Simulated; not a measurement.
# ZrH3: a listed cell, distorted in several ways

How do energy, forces, pressure and gap of ZrH3 change under moves of single atoms, swapped elements, distortions that keep the symmetry, other functionals? Each case is one self-consistent run.

Program: an electronic-structure code. Level of theory: DFT PBEsol, scalar-relativistic, plane waves, PAW. These are calculated values, not measurements.

### Step 1. The structure to begin with

Symmetry: Pm-3m, No. 221, cubic system. The conventional cell has a = 3.126 Å, b = 3.126 Å, c = 3.126 Å, α = 90.00°, β = 90.00°, γ = 90.00°. Around Zr (site symmetry m-3m) lie 12 H at 2.21 Å. H (site symmetry 4/mmm) has 4 Zr at 2.21 Å and 8 H at 2.21 Å as nearest neighbours.

As a file:

```
Zr H
1.0
     3.12604    0.00000    0.00000
     0.00000    3.12604    0.00000
     0.00000    0.00000    3.12604
Zr H
1 3
Direct
  0.00000 0.00000 0.00000
  0.00000 0.50000 0.50000
  0.50000 0.00000 0.50000
  0.50000 0.50000 0.00000
```

The structure comes from the Materials Project (structure only).

### Step 2. Substitution of an element, cell strained: Zr → Nb, first probe

What differs from the listed cell: Nb takes all sites of Zr, and lengths are scaled by 0.975 as a first guess of the size; strain xx, yy, zz, yz, xz, xy = +0.4, +0.4, +0.4, +0.0, +0.0, +0.0 %.

File input.yaml:

```yaml
crystal:
  lattice:
    - [3.0601520368, 0.0, 0.0]
    - [0.0, 3.0601520368, 0.0]
    - [0.0, 0.0, 3.0601520368]
  atoms:
    - { symbol: Nb, position: [0.0, 0.0, 0.0] }
    - { symbol: H, position: [0.0, 0.5, 0.5] }
    - { symbol: H, position: [0.5, 0.0, 0.5] }
    - { symbol: H, position: [0.5, 0.5, 0.0] }
basis:
  ecutwfc: 420
kpoints:
  mp_grid: { grid: [6, 6, 6] }
hamiltonian:
  xc: pbesol
scf:
  occupations: { method: gaussian, width: 0.1 }
output:
  forces: true
  stress: true
  eigenvalues: true
```

On the command line:

```sh
dft run input.yaml --threads 1 --pin off --max-ram 1331MiB --backend cpu --events-out ev --progress --plain --runs-dir out
```

Output (excerpt; [...] marks lines left out):

```text
[...]
SCF converged after 6 iterations
Free energy (F): -4542.385076 eV
[...]
E sigma→0 (E₀):  -4542.375334 eV
Entropy (-TS):   -0.019485 eV (-4.871 meV/atom)
Fermi energy:    12.962431 eV
[...]
--- Forces (eV/Å), atoms counted from 1 ---
  atom   1  Nb    -0.00000000     0.00000000    -0.00000000
  atom   2  H      0.00000000     0.00000000     0.00000000
  atom   3  H     -0.00000000    -0.00000000    -0.00000000
  atom   4  H      0.00000000    -0.00000000    -0.00000000
[...]
--- Stress (GPa, compression-positive) ---
      -14.787303       0.000000       0.000000
        0.000000     -14.787303       0.000000
        0.000000       0.000000     -14.787303
  P = ⅓ Tr σ = -14.7873 GPa (-147.873 kbar)
--- Band table (eV; the first three rows and the last of 20) ---
  k-point 0: bands = ["-42.8443", "-18.6778", "-18.6778", "-18.6778", "1.7842", "7.8997", "7.8997", "14.9093", "14.9093", "14.9093", "18.2324", "18.2324"]
[...]
```

Wall time 3.5 s (1 thread of an x86-64 CPU, shared host); peak memory 0.28 GiB.

### Step 3. Substitution of an element, cell strained: Zr → Nb

input.yaml: that of step 2 with these lines changed.

```diff
@@ -13,3 +13,3 @@
 kpoints:
-  mp_grid: { grid: [6, 6, 6] }
+  mp_grid: { grid: [14, 14, 14] }
 hamiltonian:
@@ -22 +22,5 @@
   eigenvalues: true
+  write_density: true
+  write_potential: true
+  elf: true
+  volumetric_format: npy
```

On the command line:

```sh
dft run input.yaml --threads 1 --pin off --max-ram 1331MiB --backend cpu --events-out ev --progress --plain --runs-dir out
```

Output:

```text
Warning: RAYON_NUM_THREADS=1 ignored (pool sized by the plan → 1); use --threads N
Engine: dft, x86_64-unknown-linux-gnu
Pseudopotentials: kind: paw
Pseudopotential: Nb, paw, valence charge 13, recommended cutoff 420 eV (normal), Nb.paw
Pseudopotential: H, paw, valence charge 1, recommended cutoff 420 eV (normal), H.paw
Functional definition: PBEsol
  exchange = pbesol_x
  correlation = pbesol_c
Crystal: 4 atoms, lattice volume = 28.657 Å³
Basis set: ecut = 420 eV, 587 PW (Γ), exchange–correlation on 48×48×48 points (8 copies of the dense FFT grid, shifted against one another)
Bands: 12, of which v1, the nominal top of the filled ones, is band 8 counted from 1 (7 counted from 0)
Symmetry: 48 space group operations
Space group: Pm-3m (ITA 221), of the structure as read, at distance tolerance 3.1e-5 Å
k-points: 120 of 2744
Non-local potential: Nb, projectors of the file, l = 0: 3, l = 1: 2, l = 2: 2, l = 3: 1
Non-local potential: H, projectors of the file, l = 0: 2, l = 1: 1
PAW form: soft (Blöchl's): semilocal exchange-correlation on the pseudo side does not see the compensation charge
PAW frozen core: Nb, regenerated for the run's functional, and the local potential with it (the file was generated under x = pbe(κ = 0.804, μ = 0.2195149727645171), c = pbe(β = 0.06672455060314922))
PAW one-centre angular grid: Nb, 590 points (default); XC on 64 Gauss nodes
PAW one-centre angular grid: H, 110 points (default); XC on 64 Gauss nodes
Initial density: superposition of atomic densities (neutral atoms: chi_scale 0, normalization atom), corrected by the library's trained network
Initial wavefunctions: pseudopotential atomic-orbital guess
Functional: x = pbesol(κ = 0.804, μ = 0.12345679012345678), c = pbesol(β = 0.046)
SCF iter   1: F=—  HF=-4542.406110 eV  |F-HF|=—  |Δ(HF+E_count)|=         —  Δρ=1.03e-2  dr2=1.40e-2  ethr=1.77e-3  ⟨swp⟩=5.0  Hψ=7456  notcnv=0
preconditioner: auto → none  [metal: Δε(μ)=0.015 eV  Ē_g=7.262 eV  σ=0.100 eV  W_gap=0.08  n_scr=6 (ndim 8)  ℏωp=19.6 eV  f_vac=0.000  D(μ)=2.80/eV (n_scr^D=32)  sad-step TF]
SCF iter   2: F=—  HF=-4542.404311 eV  |F-HF|=—  |Δ(HF+E_count)|=   1.80e-3  Δρ=6.08e-3  dr2=5.29e-3  ethr=8.75e-5  ⟨swp⟩=1.0  Hψ=2400  notcnv=0
SCF iter   3: F=—  HF=-4542.403154 eV  |F-HF|=—  |Δ(HF+E_count)|=   1.16e-3  Δρ=4.99e-4  dr2=4.14e-5  ethr=3.31e-5  ⟨swp⟩=1.3  Hψ=1483  notcnv=0
SCF iter   4: F=—  HF=-4542.403152 eV  |F-HF|=—  |Δ(HF+E_count)|=   2.13e-6  Δρ=1.35e-4  dr2=2.38e-6  ethr=2.59e-7  ⟨swp⟩=2.1  Hψ=2365  notcnv=0
iter 5 did not close the SCF: its close was put off for the readings that it lacked (scf_convergence_deferred on its scf_iter line)
SCF iter   5: F=-4542.403153 eV  HF=-4542.403153 eV  |F-HF|=1.23e-8  |Δ(HF+E_count)|=   7.96e-7  Δρ=2.00e-5  dr2=5.19e-8  ethr=1.49e-8  ⟨swp⟩=2.4  Hψ=1876  notcnv=0
SCF iter   6: F=-4542.403153 eV  HF=-4542.403153 eV  |F-HF|=3.21e-10  |Δ(HF+E_count)|=   9.01e-9  Δρ=3.83e-6  dr2=1.29e-9  ethr=3.24e-10  ⟨swp⟩=5.5  Hψ=8010  notcnv=0
SCF 1 converged in 6 iterations: F = -4542.403153 eV  dr2 = 1.29e-9
SCF converged after 6 iterations
Free energy (F): -4542.403153 eV
Harris-Foulkes:  -4542.403153 eV  (|F-HF|=3.21e-10)
Internal energy: -4542.389048 eV  (E = F + TS)
E sigma→0 (E₀):  -4542.396101 eV
Entropy (-TS):   -0.014105 eV (-3.526 meV/atom)
Fermi energy:    12.852428 eV
--- Per-component energies (eV) ---
  E_band       = -133.540950
  E_kinetic    = 431.032209
  E_local      = -899.071768  (includes V_loc(G=0)·N_el)
  E_nonlocal   = 124.909357
  E_hartree    = 282.613377
  E_xc         = -200.060228
  E_vxc        = -245.897545  (∫ρ·V_xc dr)
  E_paw        = -3018.686824  (= ΣΔE_a)
  E_vpaw       = -109.736213  (= ΣTr[D̂ρ^β])
  E_aug_tail   = -0.003105  (compensation charges beyond the density's cutoff)
  E_ewald      = -1263.310775
  E_core_change = 0.188709  (= ΣΔE_core)
  E_smearing   = -0.014105  (= −TS)
  E_closure    = -0.000000  (closes the sum)
  Σ components = -4542.403153   (vs F -4542.403153, Δ=0.00e0)
--- Forces (eV/Å), atoms counted from 1 ---
  atom   1  Nb    -0.00000000    -0.00000000    -0.00000000
  atom   2  H      0.00000000    -0.00000000     0.00000000
  atom   3  H      0.00000000    -0.00000000     0.00000000
  atom   4  H      0.00000000    -0.00000000     0.00000000
  max |Σ_I F_I| component: 4.81e-31 eV/Å
--- Stress (GPa, compression-positive) ---
      -14.436471      -0.000000       0.000000
       -0.000000     -14.436471       0.000000
        0.000000       0.000000     -14.436471
  P = ⅓ Tr σ = -14.4365 GPa (-144.365 kbar)
--- Band table (eV; the first three rows and the last of 120) ---
  k-point 0: bands = ["-42.8486", "-18.6801", "-18.6801", "-18.6801", "1.7794", "7.9063", "7.9063", "14.9078", "14.9078", "14.9078", "18.2292", "18.2292"]
  k-point 1: bands = ["-42.8461", "-18.7097", "-18.6776", "-18.6776", "1.8782", "7.9268", "7.9735", "14.7247", "14.7247", "14.9186", "17.8763", "17.9438"]
  k-point 2: bands = ["-42.8389", "-18.7920", "-18.6707", "-18.6707", "2.1667", "7.9527", "8.1733", "14.2737", "14.2737", "14.9491", "17.1734", "17.1942"]
  k-point 119: bands = ["-42.6995", "-19.0785", "-19.0785", "-19.0785", "6.2986", "6.2986", "6.2986", "16.2005", "16.5860", "16.5860", "18.1532", "18.1532"]
```

Run time: 8.2 s. Hardware: 1 thread of an x86-64 CPU, shared host; peak memory 0.34 GiB.

Density in a lattice plane of the grid's cell (edges 3.06 and 3.06 Å, at 0.000 of the third edge), which holds Nb and H.

Values in e/Å³, 12 rows by 12 columns:
```
4.93 4.90 3.65 1.58 0.58 0.30 0.25 0.30 0.58 1.58 3.65 4.90
4.28 3.65 2.22 0.90 0.41 0.28 0.25 0.28 0.41 0.90 2.22 3.65
1.99 1.58 0.90 0.43 0.31 0.29 0.29 0.29 0.31 0.43 0.90 1.58
0.69 0.58 0.41 0.31 0.34 0.43 0.50 0.43 0.34 0.31 0.41 0.58
0.32 0.30 0.28 0.29 0.43 0.74 1.04 0.74 0.43 0.29 0.28 0.30
0.25 0.25 0.25 0.29 0.50 1.04 1.68 1.04 0.50 0.29 0.25 0.25
0.32 0.30 0.28 0.29 0.43 0.74 1.04 0.74 0.43 0.29 0.28 0.30
0.69 0.58 0.41 0.31 0.34 0.43 0.50 0.43 0.34 0.31 0.41 0.58
1.99 1.58 0.90 0.43 0.31 0.29 0.29 0.29 0.31 0.43 0.90 1.58
4.28 3.65 2.22 0.90 0.41 0.28 0.25 0.28 0.41 0.90 2.22 3.65
4.93 4.90 3.65 1.58 0.58 0.30 0.25 0.30 0.58 1.58 3.65 4.90
4.21 4.93 4.28 1.99 0.69 0.32 0.25 0.32 0.69 1.99 4.28 4.93
```
Columns run along the first of these edges and rows up along the second, over one cell in 12 and 12 even steps from the bottom left corner. Atoms in the plane (fractional): Nb at (0.00, 0.00), H at (0.50, 0.50).

ELF in the same plane.

Ten even steps from ' ' (0.05) to '@' (1.00):
```
..--==**####**++--::::::--::::::--++**####**==--
==++**####**++==::::::::--::::::::==++**####**++
########**++==::::..::::--::::..::::==++**######
######**++==::....::::--==--::::....::==++**####
##****++--::......::==++++++==::......::--++****
++====--::....::--++**######**++--::....::--====
----::::....::--++##%%%%@@%%%%##++--::....::::--
::::::::::::--++##%%@@@@@@@@@@%%##++--::::::::::
::::::::----==**%%@@@@@@@@@@@@@@%%**==----::::::
----------==++##%%@@@@@@@@@@@@@@%%##++==--------
::::::::----==**%%@@@@@@@@@@@@@@%%**==----::::::
::::::::::::--++##%%@@@@@@@@@@%%##++--::::::::::
----::::....::--++##%%%%@@%%%%##++--::....::::--
++====--::....::--++**######**++--::....::--====
##****++--::......::==++++++==::......::--++****
######**++==::....::::--==--::::....::==++**####
########**++==::::..::::--::::..::::==++**######
==++**####**++==::::::::--::::::::==++**####**++
..--==**####**++--::::::--::::::--++**####**==--
  ..--**######++--::::::--::::::--++######**--..
```
Columns run along the first of these edges and rows up along the second, over one cell in 24 and 20 even steps from the bottom left corner. Atoms in the plane (fractional): Nb at (0.00, 0.00), H at (0.50, 0.50).

Both are smooth fields of the valence electrons: close to the nuclei they are not physical.

Outside the cores ELF peaks at 1.00 at H.

### Step 4. Functional and cell changed: r2SCAN

Against the listed cell: strain xx, yy, zz, yz, xz, xy = -1.2, -1.2, -1.2, +0.0, +0.0, +0.0 %.

File input.yaml:

```yaml
crystal:
  lattice:
    - [3.0895258762, 0.0, 0.0]
    - [0.0, 3.0895258762, 0.0]
    - [0.0, 0.0, 3.0895258762]
  atoms:
    - { symbol: Zr, position: [0.0, 0.0, 0.0] }
    - { symbol: H, position: [0.0, 0.5, 0.5] }
    - { symbol: H, position: [0.5, 0.0, 0.5] }
    - { symbol: H, position: [0.5, 0.5, 0.0] }
basis:
  ecutwfc: 500
kpoints:
  mp_grid: { grid: [14, 14, 14] }
hamiltonian:
  xc: r2scan
scf:
  occupations: { method: gaussian, width: 0.1 }
output:
  forces: true
  stress: true
  eigenvalues: true
```

On the command line:

```sh
dft run input.yaml --threads 1 --pin off --max-ram 1331MiB --backend cpu --events-out ev --progress --plain --runs-dir out
```

Output (excerpt; [...] marks lines left out):

```text
Warning: RAYON_NUM_THREADS=1 ignored (pool sized by the plan → 1); use --threads N
[...]
[... 1 set-up line as earlier in the session ...]
Pseudopotential: Zr, paw, valence charge 12, recommended cutoff 500 eV (meta_gga), Zr.paw
Pseudopotential: H, paw, valence charge 1, recommended cutoff 500 eV (meta_gga), H.paw
Functional definition: r2SCAN
[...]
Crystal: 4 atoms, lattice volume = 29.490 Å³
Basis set: ecut = 500 eV, 739 PW (Γ), exchange–correlation on 96×96×96 points (64 copies of the dense FFT grid, shifted against one another)
Bands: 12, of which v1, the nominal top of the filled ones, is band 8 counted from 1 (7 counted from 0)
[... 2 set-up lines as earlier in the session ...]
k-points: 120 of 2744
[...]
SCF iter   1: F=—  HF=-4244.093764 eV  |F-HF|=—  |Δ(HF+E_count)|=         —  Δρ=9.61e-3  dr2=2.82e-2  dr2_τ=1.96e-2  ethr=1.77e-3  ⟨swp⟩=5.2  Hψ=7671  notcnv=0
[...]
SCF iter   7: F=-4244.163752 eV  HF=-4244.163752 eV  |F-HF|=3.98e-9  |Δ(HF+E_count)|=   1.89e-7  Δρ=1.06e-5  dr2=2.67e-8  dr2_τ=4.25e-10  ethr=6.67e-10  ⟨swp⟩=4.8  Hψ=6014  notcnv=0
[...]
SCF converged after 7 iterations
Free energy (F): -4244.163752 eV
[...]
E sigma→0 (E₀):  -4244.162675 eV
Entropy (-TS):   -0.002153 eV (-0.538 meV/atom)
Fermi energy:    12.468768 eV
[...]
--- Forces (eV/Å), atoms counted from 1 ---
  atom   1  Zr    -0.00000000    -0.00000000    -0.00000000
  atom   2  H      0.00000000     0.00000000     0.00000000
  atom   3  H      0.00000000    -0.00000000     0.00000000
  atom   4  H      0.00000000    -0.00000000    -0.00000000
[...]
--- Stress (GPa, compression-positive) ---
        3.055249       0.000000       0.000000
        0.000000       3.055249       0.000000
        0.000000       0.000000       3.055249
  P = ⅓ Tr σ = 3.0552 GPa (30.552 kbar)
--- Band table (eV; the first three rows and the last of 120) ---
  k-point 0: bands = ["-38.6071", "-15.5799", "-15.5799", "-15.5799", "1.5529", "7.7613", "7.7613", "16.6194", "16.6194", "16.6194", "18.5230", "18.5230"]
[...]
```

It took 14 s on 1 thread of an x86-64 CPU, shared host; peak memory 0.42 GiB.

[end of part 1 of 2]
